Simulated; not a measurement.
# Cu: energies, forces and stress near the listed structure, part 2 of 2

How do energy, forces, pressure and gap of Cu change under random distortions, further strains and shifts, swapped elements, distortions that keep the symmetry? Each case is one self-consistent run.

DFT PBE, scalar-relativistic, plane waves, PAW. The steps go on from the part before.

### Step 5. One element swapped, cell strained: Cu → V

input.yaml

```yaml
crystal:
  lattice:
    - [2.7390393191, 0.0, 0.0]
    - [-1.3695196595, 2.3720776323, 0.0]
    - [0.0, 0.0, 4.5803252919]
  atoms:
    - { symbol: V, position: [0.33333333, 0.66666667, 0.25] }
    - { symbol: V, position: [0.66666667, 0.33333333, 0.75] }
basis:
  ecutwfc: 420
kpoints:
  mp_grid: { grid: [18, 18, 10] }
hamiltonian:
  xc: pbe
scf:
  occupations: { method: gaussian, width: 0.1 }
output:
  forces: true
  stress: true
  eigenvalues: true
```

The run is started by

```
$ dft run input.yaml --threads 1 --pin off --max-ram 1331MiB --backend cpu --events-out ev --progress --plain --runs-dir out
```

Standard output, shortened:

```text
Warning: RAYON_NUM_THREADS=1 ignored (pool sized by the plan → 1); use --threads N
[...]
Pseudopotentials: kind: paw
Pseudopotential: V, paw, valence charge 13, recommended cutoff 420 eV (normal), V.paw
Functional definition: PBE
[...]
Crystal: 2 atoms, lattice volume = 29.759 Å³
Basis set: ecut = 420 eV, 585 PW (Γ), exchange–correlation on 40×40×64 points (8 copies of the dense FFT grid, shifted against one another)
Bands: 17, of which v1, the nominal top of the filled ones, is band 13 counted from 1 (12 counted from 0)
Symmetry: 24 space group operations
Space group: P63/mmc (ITA 194), of the structure as read, at distance tolerance 3.1e-5 Å
k-points: 222 of 3240
[...]
SCF iter   1: F=—  HF=-5824.207306 eV  |F-HF|=—  |Δ(HF+E_count)|=         —  Δρ=5.96e-3  dr2=4.74e-3  ethr=1.77e-3  ⟨swp⟩=3.7  Hψ=13816  notcnv=0
[...]
SCF iter   6: F=-5824.205919 eV  HF=-5824.205919 eV  |F-HF|=9.09e-13  |Δ(HF+E_count)|=   3.20e-8  Δρ=2.33e-6  dr2=7.64e-10  ethr=3.85e-10  ⟨swp⟩=4.0  Hψ=13451  notcnv=0
[...]
SCF converged after 6 iterations
Free energy (F): -5824.205919 eV
[...]
E sigma→0 (E₀):  -5824.195229 eV
Entropy (-TS):   -0.021380 eV (-10.690 meV/atom)
Fermi energy:    15.073963 eV
[...]
--- Forces (eV/Å), atoms counted from 1 ---
  atom   1  V      0.00000000     0.00000000    -0.00000000
  atom   2  V     -0.00000000    -0.00000000     0.00000000
[...]
--- Stress (GPa, compression-positive) ---
      -13.365483      -0.000000      -0.000000
       -0.000000     -13.365483      -0.000000
       -0.000000      -0.000000      -5.854283
  P = ⅓ Tr σ = -10.8617 GPa (-108.617 kbar)
--- Band table (eV; the first three rows and the last of 222) ---
  k-point 0: bands = ["-49.0527", "-48.9403", "-23.1073", "-22.5760", "-22.5760", "-22.5017", "-22.5017", "-22.4878", "8.3461", "11.8707", "15.0417", "15.2632", "15.2632", "15.4080", "15.6550", "15.6550", "16.3528"]
[...]
```

It took 12 s on 1 thread of an x86-64 CPU, shared host; peak memory 0.4 GiB.

### Step 6. A distortion that keeps the symmetry

The change: strain xx, yy, zz, yz, xz, xy = +3.0, +3.0, -6.0, +0.0, +0.0, +0.0 %.

input.yaml

```yaml
crystal:
  lattice:
    - [2.6103222976, 0.0, 0.0]
    - [-1.3051611488, 2.2606054218, 0.0]
    - [0.0, 0.0, 3.8661457457]
  atoms:
    - { symbol: Cu, position: [0.33333333, 0.66666667, 0.25] }
    - { symbol: Cu, position: [0.66666667, 0.33333333, 0.75] }
basis:
  ecutwfc: 420
kpoints:
  mp_grid: { grid: [18, 18, 10] }
hamiltonian:
  xc: pbe
scf:
  occupations: { method: gaussian, width: 0.1 }
output:
  forces: true
  stress: true
  eigenvalues: true
  populations: true
```

The run is started by

```
$ dft run input.yaml --threads 1 --pin off --max-ram 1331MiB --backend cpu --events-out ev --progress --plain --runs-dir out
```

Standard output, shortened:

```text
Warning: RAYON_NUM_THREADS=1 ignored (pool sized by the plan → 1); use --threads N
[...]
[... 3 set-up lines as earlier in the session ...]
[...]
Crystal: 2 atoms, lattice volume = 22.814 Å³
Basis set: ecut = 420 eV, 439 PW (Γ), exchange–correlation on 36×36×54 points (8 copies of the dense FFT grid, shifted against one another)
Bands: 23, of which v1, the nominal top of the filled ones, is band 19 counted from 1 (18 counted from 0)
[... 1 set-up line as earlier in the session ...]
Space group: P63/mmc (ITA 194), of the structure as read, at distance tolerance 2.8e-5 Å
k-points: 222 of 3240
[...]
SCF iter   1: F=—  HF=-13250.216682 eV  |F-HF|=—  |Δ(HF+E_count)|=         —  Δρ=1.55e-3  dr2=1.24e-4  ethr=1.77e-3  ⟨swp⟩=5.3  Hψ=19043  notcnv=0
[...]
SCF iter   6: F=-13250.217292 eV  HF=-13250.217292 eV  |F-HF|=2.82e-10  |Δ(HF+E_count)|=   1.31e-8  Δρ=1.14e-6  dr2=7.90e-11  ethr=3.56e-11  ⟨swp⟩=4.8  Hψ=20256  notcnv=0
[...]
SCF converged after 6 iterations
Free energy (F): -13250.217292 eV
[...]
E sigma→0 (E₀):  -13250.216037 eV
Entropy (-TS):   -0.002511 eV (-1.256 meV/atom)
Fermi energy:    17.535098 eV
[...]
--- Forces (eV/Å), atoms counted from 1 ---
  atom   1  Cu     0.00000000    -0.00000000    -0.00000000
  atom   2  Cu    -0.00000000     0.00000000     0.00000000
[...]
--- Stress (GPa, compression-positive) ---
        3.272045      -0.000000      -0.000000
       -0.000000       3.272045      -0.000000
       -0.000000      -0.000000      21.358322
  P = ⅓ Tr σ = 9.3008 GPa (93.008 kbar)
--- Band table (eV; the first three rows and the last of 222) ---
[... band rows left out ...]
[...]
--- Löwdin populations: 2 sites ---
  site symbol       q [e]
     0     Cu     18.8421
     1     Cu     18.8421
  spilling = 0.008313 (of n_electrons = 38.000000)
```

Wall time 20 s (1 thread of an x86-64 CPU, shared host); peak memory 0.38 GiB.

Per atom:

| atom | Löwdin electrons |
| --- | --- |
| Cu1 | 18.84 |
| Cu2 | 18.84 |

The Löwdin counts miss 0.32 of the 38 electrons, which the atomic orbitals do not span, so they are no charges.

### Step 7. A distortion that keeps the symmetry

What differs from the listed cell: strain xx, yy, zz, yz, xz, xy = -1.8, -1.8, -0.3, +0.0, +0.0, +0.0 %.

Changes to input.yaml since step 6:

```diff
@@ -2,5 +2,5 @@
   lattice:
-    - [2.6103222976, 0.0, 0.0]
-    - [-1.3051611488, 2.2606054218, 0.0]
-    - [0.0, 0.0, 3.8661457457]
+    - [2.4889390671, 0.0, 0.0]
+    - [-1.2444695336, 2.1554844606, 0.0]
+    - [0.0, 0.0, 4.1009735498]
   atoms:
@@ -20,2 +20 @@
   eigenvalues: true
-  populations: true
```

The run is started by

```
$ dft run input.yaml --threads 1 --pin off --max-ram 1331MiB --backend cpu --events-out ev --progress --plain --runs-dir out
```

Standard output, shortened:

```text
Warning: RAYON_NUM_THREADS=1 ignored (pool sized by the plan → 1); use --threads N
[...]
[... 3 set-up lines as earlier in the session ...]
[...]
Crystal: 2 atoms, lattice volume = 22.001 Å³
Basis set: ecut = 420 eV, 403 PW (Γ), exchange–correlation on 36×36×60 points (8 copies of the dense FFT grid, shifted against one another)
Bands: 23, of which v1, the nominal top of the filled ones, is band 19 counted from 1 (18 counted from 0)
[... 2 set-up lines as earlier in the session ...]
k-points: 222 of 3240
[...]
SCF iter   1: F=—  HF=-13250.246610 eV  |F-HF|=—  |Δ(HF+E_count)|=         —  Δρ=1.46e-3  dr2=1.45e-4  ethr=1.77e-3  ⟨swp⟩=5.1  Hψ=18954  notcnv=0
[...]
SCF iter   6: F=-13250.247115 eV  HF=-13250.247115 eV  |F-HF|=2.78e-10  |Δ(HF+E_count)|=   1.96e-8  Δρ=8.28e-7  dr2=4.64e-11  ethr=4.65e-11  ⟨swp⟩=4.4  Hψ=17110  notcnv=0
[...]
SCF converged after 6 iterations
Free energy (F): -13250.247115 eV
[...]
E sigma→0 (E₀):  -13250.244617 eV
Entropy (-TS):   -0.004996 eV (-2.498 meV/atom)
Fermi energy:    18.304291 eV
[...]
--- Forces (eV/Å), atoms counted from 1 ---
  atom   1  Cu     0.00000000    -0.00000000     0.00000000
  atom   2  Cu    -0.00000000     0.00000000     0.00000000
[...]
--- Stress (GPa, compression-positive) ---
       15.303278      -0.000000       0.000000
       -0.000000      15.303278       0.000000
        0.000000       0.000000      13.297435
  P = ⅓ Tr σ = 14.6347 GPa (146.347 kbar)
--- Band table (eV; the first three rows and the last of 222) ---
  k-point 0: bands = ["-94.4004", "-94.3820", "-51.8304", "-51.7130", "-51.7130", "-51.6930", "-51.6930", "-51.6924", "8.3854", "12.8238", "15.0824", "15.1855", "15.1855", "15.4139", "15.4139", "15.7665", "15.7665", "16.5807", "16.5807", "17.0024", "22.3520", "40.4059", "41.2604"]
[...]
```

Run time: 14 s. Hardware: 1 thread of an x86-64 CPU, shared host; peak memory 0.39 GiB.

### Step 8. A change within a subgroup

What differs from the listed cell: strain xx, yy, zz, yz, xz, xy = +2.2, +2.2, +8.2, +0.0, +0.0, +0.0 %; atoms moved by 0.15 Å root mean square, at most 0.15 Å.

input.yaml

```yaml
crystal:
  lattice:
    - [2.589492023, 0.0, 0.0]
    - [-1.2947460115, 2.2425658748, 0.0]
    - [0.0, 0.0, 4.4492260621]
  atoms:
    - { symbol: Cu, position: [0.33333333, 0.66666667, 0.2864735344] }
    - { symbol: Cu, position: [0.66666667, 0.33333333, 0.7135264656] }
basis:
  ecutwfc: 420
kpoints:
  mp_grid: { grid: [18, 18, 8] }
hamiltonian:
  xc: pbe
scf:
  occupations: { method: gaussian, width: 0.1 }
output:
  forces: true
  stress: true
  eigenvalues: true
```

The run is started by

```
$ dft run input.yaml --threads 1 --pin off --max-ram 1331MiB --backend cpu --events-out ev --progress --plain --runs-dir out
```

Standard output, shortened:

```text
Warning: RAYON_NUM_THREADS=1 ignored (pool sized by the plan → 1); use --threads N
[...]
[... 3 set-up lines as earlier in the session ...]
[...]
Crystal: 2 atoms, lattice volume = 25.837 Å³
Basis set: ecut = 420 eV, 537 PW (Γ), exchange–correlation on 36×36×60 points (8 copies of the dense FFT grid, shifted against one another)
Bands: 23, of which v1, the nominal top of the filled ones, is band 19 counted from 1 (18 counted from 0)
Symmetry: 12 space group operations
Space group: P-3m1 (ITA 164), of the structure as read, at distance tolerance 3.0e-5 Å
k-points: 266 of 2592
[...]
SCF iter   1: F=—  HF=-13250.042903 eV  |F-HF|=—  |Δ(HF+E_count)|=         —  Δρ=1.69e-3  dr2=4.86e-4  ethr=1.77e-3  ⟨swp⟩=5.0  Hψ=22608  notcnv=0
[...]
SCF iter   6: F=-13250.043231 eV  HF=-13250.043231 eV  |F-HF|=4.90e-8  |Δ(HF+E_count)|=   8.84e-8  Δρ=1.47e-5  dr2=4.18e-8  ethr=2.63e-10  ⟨swp⟩=3.8  Hψ=26522  notcnv=0
[...]
SCF converged after 6 iterations
Free energy (F): -13250.043231 eV
[...]
E sigma→0 (E₀):  -13250.040821 eV
Entropy (-TS):   -0.004820 eV (-2.410 meV/atom)
Fermi energy:    14.944132 eV
[...]
--- Forces (eV/Å), atoms counted from 1 ---
  atom   1  Cu     0.00000000    -0.00000000    -1.48844787
  atom   2  Cu     0.00000000     0.00000000     1.48844787
[...]
--- Stress (GPa, compression-positive) ---
       -1.798747      -0.000000       0.000000
        0.000000      -1.798747      -0.000000
       -0.000000      -0.000000      -1.190403
  P = ⅓ Tr σ = -1.5960 GPa (-15.960 kbar)
--- Band table (eV; the first three rows and the last of 266) ---
  k-point 0: bands = ["-97.4822", "-97.4664", "-54.8968", "-54.8236", "-54.8236", "-54.8038", "-54.8038", "-54.7938", "6.0773", "10.0437", "12.0643", "12.0966", "12.0966", "12.1792", "12.1792", "12.7912", "12.7912", "13.3841", "13.3841", "14.0097", "17.3482", "36.1121", "36.2603"]
[...]
```

It took 18 s on 1 thread of an x86-64 CPU, shared host; peak memory 0.42 GiB.

### Step 9. All points side by side

What follows sums up all 2 parts.

```
step                                        case  energy (meV/atom)  pressure (GPa)  largest force (eV/Å)  gap on the mesh (eV)
   2          a random distortion, cell strained               +0.0            13.7                  2.25                  0.00
   3                  a change within a subgroup            -122.2*            -7.0                  0.28                  0.00
   5  one element swapped, cell strained: Cu → V                n/a           -10.9                  0.00                  0.00
   6        a distortion that keeps the symmetry             -91.1*             9.3                  0.00                  0.00
   7        a distortion that keeps the symmetry            -105.4*            14.6                  0.00                  0.00
   8                  a change within a subgroup              -3.5*            -1.6                  1.49                  0.00
```

Energies are counted from step 2, with the smearing taken to zero; a star marks another k mesh, which can shift energies by itself, so starred rows don't rank against the others. Other atoms or functionals have another zero of energy (n/a). A gap of 0.00 means none on the mesh at this level.

**Reading.** Among the distorted cells of the listed formula and level the largest force, 2.25 eV/Å, comes in step 2, shared by 2 atoms. The distorted cells of the listed formula and level show no gap on the mesh.
